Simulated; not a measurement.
# The cluster Na₃Br₄ (doublet): trial inputs and their diagnosis

2 inputs were typed for the cluster Na₃Br₄ (doublet). Each is run as it stands; the log then has to tell whether the result can be used.

Computed with an electronic-structure code, Gaussian basis. Level: the settings change from run to run.

6 further runs of the same task are left out: 3 that didn't finish, 3 set aside as unsound or not needed. Runs told in other sessions of the task aren't counted.

### 1 The relaxed structure

An earlier r2SCAN-D4/def2-SVP relaxation fixed the geometry.

7 atoms, charge 0, spin multiplicity 2.

Atoms are counted from 1 here; the program's logs count them from 0.

Bond lengths: Na1–Br4 2.866 Å, Na1–Br5 2.666 Å, Na1–Br6 2.870 Å, Na2–Br5 2.672 Å, Na2–Br7 2.672 Å, Na3–Br4 2.866 Å, Na3–Br6 2.870 Å, Na3–Br7 2.666 Å. Angles: Br4–Na1–Br5 129.7°, Br4–Na1–Br6 62.0°, Br5–Na1–Br6 128.1°, Br5–Na2–Br7 136.7°, Br4–Na3–Br6 62.0°, Br4–Na3–Br7 129.7°, Br6–Na3–Br7 128.0°, Na1–Br4–Na3 87.5°, Na1–Br5–Na2 100.8°, Na1–Br6–Na3 87.4°, Na2–Br7–Na3 100.8°.

### 2 Try 1

Input file in.yaml:

```yaml
crystal:
  periodic: [false, false, false]
  atoms:
    - {symbol: Na, position_ang: [1.679466, -0.623966, 1.055263]}
    - {symbol: Na, position_ang: [-0.964766, 2.464863, 0.781886]}
    - {symbol: Na, position_ang: [-1.227000, -0.734233, -1.532465]}
    - {symbol: Br, position_ang: [-0.324161, -2.720910, 0.518511]}
    - {symbol: Br, position_ang: [1.440236, 1.705773, 1.943277]}
    - {symbol: Br, position_ang: [1.330608, -1.593017, -1.717068]}
    - {symbol: Br, position_ang: [-2.598711, 1.553750, -0.988506]}
basis:
  gaussian: {orbitals: x2c-TZVPPall, point_charges: [{charge: 0.50, position_ang: [5.395, -0.138, 0.420]}]}
magnetization: {spin_polarized: true, initial_magnetization: 1}
hamiltonian: {xc: {name: PBE0}, dispersion: d3bjatm}
output: {forces: true}
```

Started as:

```
dft run in.yaml --threads 4 --pin off --events-out ev --progress --plain --max-ram 4787MiB
```

What it wrote:

```text
Functional definition: PBE0
  name "PBE0"
  cite "Adamo & Barone, J. Chem. Phys. 110, 6158 (1999) doi:10.1063/1.478522"
  cite "Perdew, Burke & Ernzerhof, Phys. Rev. Lett. 77, 3865 (1996) doi:10.1103/PhysRevLett.77.3865"
  parent pbe
  parameter a = 0.25
  parameter kappa = 0.804
  parameter beta = 0.06672455060314922
  exchange = (1 - a)*pbe_x(kappa = kappa, mu = beta*pi^2/3) + a*exact_x
  correlation = pbe_c(beta = beta)
2155 factors; integrals over basis functions are off by at most 6.9e-4 eV
Error: with its mean field the run needs 5.11 GiB of memory, and 4.67 GiB are given
refused for memory
```

Wall time 4.3 s (4 threads of Arm Neoverse V1, shared host); peak memory 0.58 GiB.

**Diagnosis.** Nothing was computed: the input was turned down at the start. It says: «with its mean field the run needs 5.11 GiB of memory, and 4.67 GiB are given» The run needs more memory than it was given. It asks for 5.11 GiB, and 4.67 GiB are there. Its coordinates are also moved off the relaxed structure.

### 3 Try 2

Input file in.yaml:

```yaml
crystal:
  periodic: [false, false, false]
  atoms:
    - {symbol: Na, position_ang: [1.806298, -0.681950, 0.960206]}
    - {symbol: Na, position_ang: [-0.721536, 2.555036, 0.738606]}
    - {symbol: Na, position_ang: [-1.372502, -0.897368, -1.400287]}
    - {symbol: Br, position_ang: [-0.163874, -2.703862, 0.467481]}
    - {symbol: Br, position_ang: [1.514490, 1.767273, 1.970834]}
    - {symbol: Br, position_ang: [1.403292, -1.537258, -1.749605]}
    - {symbol: Br, position_ang: [-2.466147, 1.498139, -0.987234]}
basis:
  gaussian: {orbitals: "6-311G**", final_grid: {core_spheres: 20, valence_spheres: 16, degree: 47}}
magnetization: {spin_polarized: true, initial_magnetization: 1}
hamiltonian: {xc: {name: B2GP-PLYP}}
scf: {lower_state_search: light}
output: {forces: true}
```

Launched as before.

What it wrote:

```text
Error: <dir> can't be read: No such file or directory (os error 2)
```

Wall time 0.05 s (4 threads of Arm Neoverse V1, shared host).

**Diagnosis.** The program refused the input before any cycle. It says: «<dir> can't be read: No such file or directory (os error 2)» The program finds no basis under the name given. What to do: name a listed orbital basis.

### 4 Summary

| try | level | ended | cause | time |
| --- | --- | --- | --- | --- |
| 1 | PBE0/x2c-TZVPPall | refused | the run needs more memory than it was given | 4.3 s |
| 2 | B2GP-PLYP/6-311G** | refused | the program finds no basis under the name given | 0.05 s |

**Reading.** 2 refused.
